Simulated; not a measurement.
# C₂H₇FInN: single points with varied inputs

How do the results and run time of C₂H₇FInN respond when the settings are drawn wide?

Program: an electronic-structure code, Gaussian basis. Level of theory: the settings change from run to run. These are calculated values, not measurements.

## Step 1: The geometry

The geometry comes from an earlier relaxation with PBE0-D4 in a triple-zeta def2 set; it is a stationary point, not always the lowest conformer. In takes a core potential in def2 sets; no spin-orbit term is included.

SMILES `C[NH][In]([CH3])[F]`, 12 atoms, charge 0, spin multiplicity 1.

Atoms are counted from 1 here; the program's logs count them from 0.

Bond lengths: C1–N2 1.442 Å, C1–H6 1.098 Å, C1–H7 1.093 Å, C1–H8 1.098 Å, N2–In3 1.991 Å, N2–H9 1.008 Å, In3–C4 2.121 Å, In3–F5 1.969 Å, C4–H10 1.089 Å, C4–H11 1.090 Å, C4–H12 1.090 Å. Angles: N2–C1–H6 112.6°, N2–C1–H7 110.5°, N2–C1–H8 112.5°, H6–C1–H7 106.7°, H6–C1–H8 107.5°, H7–C1–H8 106.7°, C1–N2–In3 129.6°, C1–N2–H9 113.8°, In3–N2–H9 116.6°, N2–In3–C4 138.1°, N2–In3–F5 105.3°, C4–In3–F5 116.7°, In3–C4–H10 108.4°, In3–C4–H11 110.1°, In3–C4–H12 110.0°, H10–C4–H11 109.7°, H10–C4–H12 109.6°, H11–C4–H12 108.9°.

Geometry (Å):

```xyz
12

C    -1.7159   -0.0700    1.3365
N    -0.6227    0.8123    1.0094
In    0.8427    0.5791   -0.3178
C     1.4772   -0.8704   -1.7308
F     1.9335    2.2129   -0.1778
H    -2.6964    0.3843    1.1422
H    -1.6659   -0.9808    0.7339
H    -1.7013   -0.3857    2.3880
H    -0.6193    1.6698    1.5387
H     2.3553   -0.4858   -2.2471
H     0.6833   -1.0644   -2.4517
H     1.7295   -1.8013   -1.2235
```

## Step 2: revPBE/STO-3G

This run has unrestricted orbitals, D3(BJ) with three-body dispersion, relativity set to scalar.

File in.yaml:

```yaml
crystal:
  periodic: [false, false, false]
  atoms:
    - {symbol: C, position_ang: [-1.715852, -0.070020, 1.336503]}
    - {symbol: N, position_ang: [-0.622664, 0.812290, 1.009381]}
    - {symbol: In, position_ang: [0.842743, 0.579138, -0.317809]}
    - {symbol: C, position_ang: [1.477166, -0.870359, -1.730823]}
    - {symbol: F, position_ang: [1.933503, 2.212915, -0.177798]}
    - {symbol: H, position_ang: [-2.696420, 0.384307, 1.142156]}
    - {symbol: H, position_ang: [-1.665935, -0.980816, 0.733921]}
    - {symbol: H, position_ang: [-1.701272, -0.385735, 2.388035]}
    - {symbol: H, position_ang: [-0.619323, 1.669760, 1.538704]}
    - {symbol: H, position_ang: [2.355289, -0.485847, -2.247139]}
    - {symbol: H, position_ang: [0.683277, -1.064370, -2.451660]}
    - {symbol: H, position_ang: [1.729488, -1.801273, -1.223461]}
basis:
  gaussian: {orbitals: STO-3G}
magnetization: {spin_polarized: true, initial_magnetization: 0}
hamiltonian: {xc: {name: revPBE}, dispersion: d3bjatm, pseudopotentials: {relativity: scalar}}
output: {forces: true}
```

Started as:

```sh
dft run in.yaml --threads 2 --pin off --events-out ev --progress --plain --max-ram 32768MiB --backend cpu
```

What it wrote:

```text
Functional definition: revPBE
  name "revPBE"
  cite "Zhang & Yang, Phys. Rev. Lett. 80, 890 (1998) doi:10.1103/PhysRevLett.80.890"
  cite "Perdew, Burke & Ernzerhof, Phys. Rev. Lett. 77, 3865 (1996) doi:10.1103/PhysRevLett.77.3865"
  parameter kappa = 1.245
  parameter beta = 0.06672455060314922
  exchange = pbe_x(kappa = kappa, mu = beta*pi^2/3)
  correlation = pbe_c(beta = beta)
748 factors; integrals over basis functions are off by at most 4.6e-5 eV
mean field evaluation 1: about -163608.7225 eV, gradient 2.6e1 eV
mean field evaluation 2: about -163590.4457 eV, gradient 5.6e1 eV
mean field evaluation 4: about -163613.3715 eV, gradient 9.2e0 eV
mean field evaluation 8: about -163613.8189 eV, gradient 3.2e-1 eV
mean field evaluation 16: about -163613.8198 eV, gradient 2.0e-5 eV
mean field -163613.81980238 eV, -6012.6969763074 hartree, gradient 2.0e-5 eV, S^2 0.000000; 0 other end points of the search recorded, 0 dependent functions left out
the calculation of the forces begins
reference -163613.81983668 eV, -6012.6969775678 hartree; 42, 42 occupied and 12, 12 virtual orbitals, 748 factors
Total energy: -163614.32275725 eV, -6012.7154595579 hartree
Relativity: scalar
Atom 0 at    -1.715852    -0.070020     1.336503 Å, force    -0.594493    -0.361845     0.254252 eV/Å
Atom 1 at    -0.622664     0.812290     1.009381 Å, force     3.933568    -1.082740    -3.834710 eV/Å
Atom 2 at     0.842743     0.579138    -0.317809 Å, force    -0.900673     0.046294     0.758754 eV/Å
Atom 3 at     1.477166    -0.870359    -1.730823 Å, force    -0.886691     1.840557     1.866377 eV/Å
Atom 4 at     1.933503     2.212915    -0.177798 Å, force    -0.683836    -0.895282    -0.007224 eV/Å
Atom 5 at    -2.696420     0.384307     1.142156 Å, force    -0.850788     0.305619    -0.039773 eV/Å
Atom 6 at    -1.665935    -0.980816     0.733921 Å, force     0.081033    -0.571698    -0.419505 eV/Å
Atom 7 at    -1.701272    -0.385735     2.388035 Å, force    -0.133260    -0.249386     0.859718 eV/Å
Atom 8 at    -0.619323     1.669760     1.538704 Å, force    -0.404405     1.767635     1.421186 eV/Å
Atom 9 at     2.355289    -0.485847    -2.247139 Å, force     0.488217    -0.033655    -0.439471 eV/Å
Atom 10 at     0.683277    -1.064370    -2.451660 Å, force    -0.253154    -0.220581    -0.480453 eV/Å
Atom 11 at     1.729488    -1.801273    -1.223461 Å, force     0.204482    -0.544918     0.060850 eV/Å
Dipole moment:    -0.149716    -0.063936     0.079857 e Å
```

It took 2.7 s on 2 threads, shared host.

Largest force 5.599 eV/Å, dipole 0.87 D, ⟨S²⟩ 0.000.

## Step 3: r2SCAN0/def2-SVP

Options: high accuracy.

in.yaml: that of step 2 with these lines changed.

```diff
@@ -16,5 +16,4 @@
 basis:
-  gaussian: {orbitals: STO-3G}
-magnetization: {spin_polarized: true, initial_magnetization: 0}
-hamiltonian: {xc: {name: revPBE}, dispersion: d3bjatm, pseudopotentials: {relativity: scalar}}
-output: {forces: true}
+  gaussian: {orbitals: def2-SVP}
+hamiltonian: {xc: {name: r2SCAN0}}
+accuracy: high
```

Same command.

What it wrote:

```text
Functional definition: r2SCAN0
  name "r2SCAN0"
  cite "Bursch, Neugebauer, Ehlert & Grimme, J. Chem. Phys. 156, 134105 (2022) doi:10.1063/5.0086040"
  cite "Furness, Kaplan, Ning, Perdew & Sun, J. Phys. Chem. Lett. 11, 8208 (2020) doi:10.1021/acs.jpclett.0c02405"
  cite "Furness, Kaplan, Ning, Perdew & Sun, J. Phys. Chem. Lett. 11, 9248 (2020) doi:10.1021/acs.jpclett.0c03077"
  parent r2scan
  parameter a = 0.25
  parameter k0 = 0.174
  parameter k1 = 0.065
  parameter a1 = 4.9479
  exchange = (1 - a)*r2scan_x(k0 = k0, k1 = k1, a1 = a1) + a*exact_x
  correlation = r2scan_c
2911 factors; integrals over basis functions are off by at most 1.6e-8 eV
mean field evaluation 1: about -11550.0332 eV, gradient 7.1e1 eV
mean field evaluation 2: about -11535.5121 eV, gradient 1.1e2 eV
mean field evaluation 4: about -11561.0627 eV, gradient 4.8e0 eV
mean field evaluation 8: about -11561.3372 eV, gradient 4.6e-1 eV
mean field evaluation 16: about -11561.3376 eV, gradient 7.2e-5 eV
mean field -11561.33760878 eV, -424.8713205665 hartree, gradient 1.9e-8 eV, S^2 0.000000; 0 other end points of the search recorded, 0 dependent functions left out
reference -11561.33760979 eV, -424.8713206038 hartree; 28, 28 occupied and 89, 89 virtual orbitals, 2911 factors
Total energy: -11561.33760979 eV, -424.8713206038 hartree
```

Wall time 16 s (2 threads, shared host); peak memory 0.68 GiB.

## Step 4: wPBEh/def2-SVP

Options: high accuracy.

in.yaml: that of step 3 with these lines changed.

```diff
@@ -17,3 +17,3 @@
   gaussian: {orbitals: def2-SVP}
-hamiltonian: {xc: {name: r2SCAN0}}
+hamiltonian: {xc: {name: wPBEh}}
 accuracy: high
```

Same command.

What it wrote:

```text
Functional definition: wPBEh
  name "wPBEh"
  cite "Heyd, Scuseria & Ernzerhof, J. Chem. Phys. 118, 8207 (2003) doi:10.1063/1.1564060"
  cite "Krukau, Vydrov, Izmaylov & Scuseria, J. Chem. Phys. 125, 224106 (2006) doi:10.1063/1.2404663"
  cite "Heyd & Scuseria, J. Chem. Phys. 120, 7274 (2004) doi:10.1063/1.1668634"
  cite "Ernzerhof & Perdew, J. Chem. Phys. 109, 3313 (1998) doi:10.1063/1.476928"
  cite "Perdew, Burke & Ernzerhof, Phys. Rev. Lett. 77, 3865 (1996) doi:10.1103/PhysRevLett.77.3865"
  parent pbe
  parameter a = 0.25
  parameter omega = 0.11/bohr
  exchange = wpbe_x - a*pbe_x_sr(omega) + a*exact_x_sr(omega)
  correlation = pbe_c
2911 factors; integrals over basis functions are off by at most 1.6e-8 eV
122 factors; integrals over basis functions are off by at most 1.5e-9 eV
mean field evaluation 1: about -11544.0293 eV, gradient 7.9e1 eV
mean field evaluation 2: about -11512.0303 eV, gradient 1.3e2 eV
mean field evaluation 4: about -11557.6800 eV, gradient 7.0e0 eV
mean field evaluation 8: about -11558.0077 eV, gradient 1.5e0 eV
mean field evaluation 16: about -11558.0127 eV, gradient 1.2e-4 eV
mean field -11558.01270518 eV, -424.7491326131 hartree, gradient 7.4e-8 eV, S^2 0.000000; 0 other end points of the search recorded, 0 dependent functions left out
reference -11558.01271029 eV, -424.7491328006 hartree; 28, 28 occupied and 89, 89 virtual orbitals, 2911 factors
Total energy: -11558.01271029 eV, -424.7491328006 hartree
```

Run time: 11 s. Hardware: 2 threads, shared host; peak memory 0.62 GiB.

## Step 5: wPBEh/ANO-RCC-VTZP

Options: atoms shaken by 0.15 Å.

File in.yaml:

```yaml
crystal:
  periodic: [false, false, false]
  atoms:
    - {symbol: C, position_ang: [-1.700584, -0.084900, 1.459218]}
    - {symbol: N, position_ang: [-0.693339, 1.007457, 0.873290]}
    - {symbol: In, position_ang: [0.932299, 0.958597, -0.239407]}
    - {symbol: C, position_ang: [1.354468, -0.883985, -1.732021]}
    - {symbol: F, position_ang: [1.830605, 2.159067, -0.225827]}
    - {symbol: H, position_ang: [-2.916323, 0.276549, 0.962187]}
    - {symbol: H, position_ang: [-1.932585, -0.891686, 0.670252]}
    - {symbol: H, position_ang: [-1.652265, -0.433266, 2.268191]}
    - {symbol: H, position_ang: [-0.706320, 1.819997, 1.556929]}
    - {symbol: H, position_ang: [2.235052, -0.390707, -2.418987]}
    - {symbol: H, position_ang: [0.944376, -1.092453, -2.605237]}
    - {symbol: H, position_ang: [1.780168, -1.856977, -1.265203]}
basis:
  gaussian: {orbitals: ANO-RCC-VTZP}
hamiltonian: {xc: {name: wPBEh}}
```

Launched as before.

What it wrote:

```text
Functional definition: wPBEh
  name "wPBEh"
  cite "Heyd, Scuseria & Ernzerhof, J. Chem. Phys. 118, 8207 (2003) doi:10.1063/1.1564060"
  cite "Krukau, Vydrov, Izmaylov & Scuseria, J. Chem. Phys. 125, 224106 (2006) doi:10.1063/1.2404663"
  cite "Heyd & Scuseria, J. Chem. Phys. 120, 7274 (2004) doi:10.1063/1.1668634"
  cite "Ernzerhof & Perdew, J. Chem. Phys. 109, 3313 (1998) doi:10.1063/1.476928"
  cite "Perdew, Burke & Ernzerhof, Phys. Rev. Lett. 77, 3865 (1996) doi:10.1103/PhysRevLett.77.3865"
  parent pbe
  parameter a = 0.25
  parameter omega = 0.11/bohr
  exchange = wpbe_x - a*pbe_x_sr(omega) + a*exact_x_sr(omega)
  correlation = pbe_c
2076 factors; their error is unknown
145 factors; integrals over basis functions are off by at most 9.1e-7 eV
mean field evaluation 1: about -166386.1500 eV, gradient 9.2e1 eV
mean field evaluation 2: about -166346.5380 eV, gradient 1.5e2 eV
mean field evaluation 4: about -166403.6913 eV, gradient 1.1e1 eV
mean field evaluation 8: about -166403.9478 eV, gradient 1.2e-1 eV
mean field evaluation 16: about -166404.0627 eV, gradient 4.1e-4 eV
mean field -166404.06268255 eV, -6115.2365108591 hartree, gradient 5.5e-5 eV, S^2 0.000000; 0 other end points of the search recorded, 0 dependent functions left out
reference -166404.06277353 eV, -6115.2365142025 hartree; 42, 42 occupied and 244, 244 virtual orbitals, 2076 factors
Total energy: -166404.06277353 eV, -6115.2365142025 hartree
Relativity: scalar
```

Wall time 26 s (2 threads, shared host); peak memory 1.1 GiB.

## Step 6: wB97/STO-3G

This run has charge +1, multiplicity 2, atoms shaken by 0.15 Å.

File in.yaml:

```yaml
crystal:
  periodic: [false, false, false]
  atoms:
    - {symbol: C, position_ang: [-1.667416, -0.165719, 1.197136]}
    - {symbol: N, position_ang: [-0.350641, 0.555229, 1.076528]}
    - {symbol: In, position_ang: [0.802100, 0.844779, -0.139023]}
    - {symbol: C, position_ang: [1.582845, -0.891086, -1.673010]}
    - {symbol: F, position_ang: [1.809057, 2.075728, -0.156957]}
    - {symbol: H, position_ang: [-2.845072, 0.489463, 1.211970]}
    - {symbol: H, position_ang: [-1.957152, -1.100180, 0.804020]}
    - {symbol: H, position_ang: [-1.718734, -0.266100, 2.250573]}
    - {symbol: H, position_ang: [-0.796001, 1.555158, 1.465125]}
    - {symbol: H, position_ang: [2.484377, -0.707183, -2.170413]}
    - {symbol: H, position_ang: [0.678630, -0.910454, -2.269193]}
    - {symbol: H, position_ang: [1.997192, -1.942023, -0.962677]}
basis:
  gaussian: {orbitals: STO-3G}
total_charge: 1
magnetization: {spin_polarized: true, initial_magnetization: 1}
hamiltonian: {xc: {name: wB97}}
output: {forces: true}
```

The command is unchanged.

What it wrote:

```text
Functional definition: wB97
  name "wB97"
  cite "Chai & Head-Gordon, J. Chem. Phys. 128, 084106 (2008) doi:10.1063/1.2834918"
  cite "Becke, J. Chem. Phys. 107, 8554 (1997) doi:10.1063/1.475007"
  parameter omega = 0.4/bohr
  parameter cx1 = 1.13116
  parameter cx2 = -2.74915
  parameter cx3 = 12.0900
  parameter cx4 = -5.71642
  parameter css1 = -2.55352
  parameter css2 = 11.8926
  parameter css3 = -26.9452
  parameter css4 = 17.0927
  parameter cos1 = 3.99051
  parameter cos2 = -17.0066
  parameter cos3 = 1.07292
  parameter cos4 = 8.88211
  # The coefficients of nought are those of the uniform gas.
  exchange = spin_sum(e_x_unif_sr(omega)*poly(b97_u_x, 1, cx1, cx2, cx3, cx4)) + exact_x_lr(omega)
  correlation = spin_sum(e_c_pw_same_spin*poly(b97_u_same, 1, css1, css2, css3, css4))
      + integral(e_c_pw_opposite_spin*poly(b97_u_opposite, 1, cos1, cos2, cos3, cos4))
750 factors; integrals over basis functions are off by at most 8.1e-5 eV
230 factors; integrals over basis functions are off by at most 4.5e-6 eV
mean field evaluation 1: about -160997.3390 eV, gradient 2.4e1 eV
mean field evaluation 2: about -160999.7072 eV, gradient 2.1e1 eV
mean field evaluation 4: about -161002.4068 eV, gradient 1.5e0 eV
mean field evaluation 8: about -161002.2793 eV, gradient 1.6e-1 eV
mean field evaluation 16: about -161002.2804 eV, gradient 1.8e-3 eV
mean field -161002.28042229 eV, -5916.7246742540 hartree, gradient 4.6e-5 eV, S^2 0.784015; 2 other end points of the search recorded, 0 dependent functions left out
the calculation of the forces begins
reference -161002.28041492 eV, -5916.7246739831 hartree; 42, 41 occupied and 12, 13 virtual orbitals, 750 factors
Total energy: -161002.28041492 eV, -5916.7246739831 hartree
Atom 0 at    -1.667416    -0.165719     1.197136 Å, force    -5.391666     4.102527     2.694629 eV/Å
Atom 1 at    -0.350641     0.555229     1.076528 Å, force    -7.226061     2.197994     2.556004 eV/Å
Atom 2 at     0.802100     0.844779    -0.139023 Å, force    -4.092093    -9.615867    -3.153657 eV/Å
Atom 3 at     1.582845    -0.891086    -1.673010 Å, force     0.601496    -4.278402     5.447477 eV/Å
Atom 4 at     1.809057     2.075728    -0.156957 Å, force     9.142502    10.187767    -0.718390 eV/Å
Atom 5 at    -2.845072     0.489463     1.211970 Å, force     5.260755    -1.700984    -1.441843 eV/Å
Atom 6 at    -1.957152    -1.100180     0.804020 Å, force     0.846126    -1.966973    -1.724103 eV/Å
Atom 7 at    -1.718734    -0.266100     2.250573 Å, force     0.067115    -1.254863     2.309264 eV/Å
Atom 8 at    -0.796001     1.555158     1.465125 Å, force     2.230755    -2.866424    -1.151726 eV/Å
Atom 9 at     2.484377    -0.707183    -2.170413 Å, force     1.912974     1.683742    -1.721932 eV/Å
Atom 10 at     0.678630    -0.910454    -2.269193 Å, force    -0.473500    -0.736959    -0.527409 eV/Å
Atom 11 at     1.997192    -1.942023    -0.962677 Å, force    -2.878403     4.248443    -2.568314 eV/Å
Dipole moment:    -0.138769    -0.153741    -0.200881 e Å
```

Wall time 11 s (2 threads, shared host).

Largest force 13.707 eV/Å, ⟨S²⟩ 0.784.

## Step 7: SVWN5/STO-3G

This run has atoms shaken by 0.08 Å, a grid of angular degree 11.

File in.yaml:

```yaml
crystal:
  periodic: [false, false, false]
  atoms:
    - {symbol: C, position_ang: [-1.596140, -0.224149, 1.507005]}
    - {symbol: N, position_ang: [-0.604832, 0.805496, 0.895632]}
    - {symbol: In, position_ang: [0.861359, 0.739248, -0.314469]}
    - {symbol: C, position_ang: [1.583993, -0.887660, -1.716213]}
    - {symbol: F, position_ang: [1.848919, 2.424799, -0.130217]}
    - {symbol: H, position_ang: [-2.648066, 0.451677, 1.232670]}
    - {symbol: H, position_ang: [-1.612723, -1.011523, 0.838193]}
    - {symbol: H, position_ang: [-1.732458, -0.396219, 2.404347]}
    - {symbol: H, position_ang: [-0.727563, 1.642466, 1.546679]}
    - {symbol: H, position_ang: [2.388316, -0.365399, -2.177414]}
    - {symbol: H, position_ang: [0.843391, -1.027201, -2.308079]}
    - {symbol: H, position_ang: [1.654999, -1.901988, -1.276104]}
basis:
  gaussian: {orbitals: STO-3G, final_grid: {core_spheres: 5, valence_spheres: 4, degree: 11}}
hamiltonian: {xc: {name: SVWN5}}
output: {forces: true}
```

The command is unchanged.

What it wrote:

```text
Functional definition: SVWN5
  name "SVWN5"
  cite "Dirac, Proc. Camb. Phil. Soc. 26, 376 (1930) doi:10.1017/S0305004100016108"
  cite "Slater, Phys. Rev. 81, 385 (1951) doi:10.1103/PhysRev.81.385"
  cite "Vosko, Wilk & Nusair, Can. J. Phys. 58, 1200 (1980) doi:10.1139/p80-159"
  exchange = slater_x
  correlation = vwn5_c
748 factors; integrals over basis functions are off by at most 5.8e-5 eV
mean field evaluation 1: about -160790.7191 eV, gradient 4.5e1 eV
mean field evaluation 2: about -160771.8474 eV, gradient 8.1e1 eV
mean field evaluation 4: about -160797.3747 eV, gradient 1.1e1 eV
mean field evaluation 8: about -160797.7693 eV, gradient 3.5e-1 eV
mean field evaluation 16: about -160797.6166 eV, gradient 7.1e-5 eV
mean field -160797.61664345 eV, -5909.2034191076 hartree, gradient 7.3e-5 eV, S^2 0.000000; 0 other end points of the search recorded, 0 dependent functions left out
the calculation of the forces begins
reference -160797.61669919 eV, -5909.2034211561 hartree; 42, 42 occupied and 12, 12 virtual orbitals, 748 factors
Total energy: -160797.61669919 eV, -5909.2034211561 hartree
Atom 0 at    -1.596140    -0.224149     1.507005 Å, force    -2.408492     9.005290   -13.484245 eV/Å
Atom 1 at    -0.604832     0.805496     0.895632 Å, force     2.570157    -0.553615     0.600188 eV/Å
Atom 2 at     0.861359     0.739248    -0.314469 Å, force    -1.895091    -0.641963     1.635707 eV/Å
Atom 3 at     1.583993    -0.887660    -1.716213 Å, force     2.642229     2.639819     7.415353 eV/Å
Atom 4 at     1.848919     2.424799    -0.130217 Å, force    -0.431640    -1.742680    -0.656469 eV/Å
Atom 5 at    -2.648066     0.451677     1.232670 Å, force     2.682922    -2.842454     0.989544 eV/Å
Atom 6 at    -1.612723    -1.011523     0.838193 Å, force    -0.043977    -3.013368    -1.431692 eV/Å
Atom 7 at    -1.732458    -0.396219     2.404347 Å, force    -0.171879    -2.251916    11.678390 eV/Å
Atom 8 at    -0.727563     1.642466     1.546679 Å, force     0.197711    -0.291120    -0.547547 eV/Å
Atom 9 at     2.388316    -0.365399    -2.177414 Å, force     1.459143    -0.606918    -0.666356 eV/Å
Atom 10 at     0.843391    -1.027201    -2.308079 Å, force    -6.075257    -0.563172    -5.802651 eV/Å
Atom 11 at     1.654999    -1.901988    -1.276104 Å, force     1.474173     0.862097     0.269779 eV/Å
Dipole moment:    -0.236446    -0.008814     0.141172 e Å
```

Wall time 1.5 s (2 threads, shared host).

Largest force 16.393 eV/Å, dipole 1.32 D.

[end of part 1 of 2]
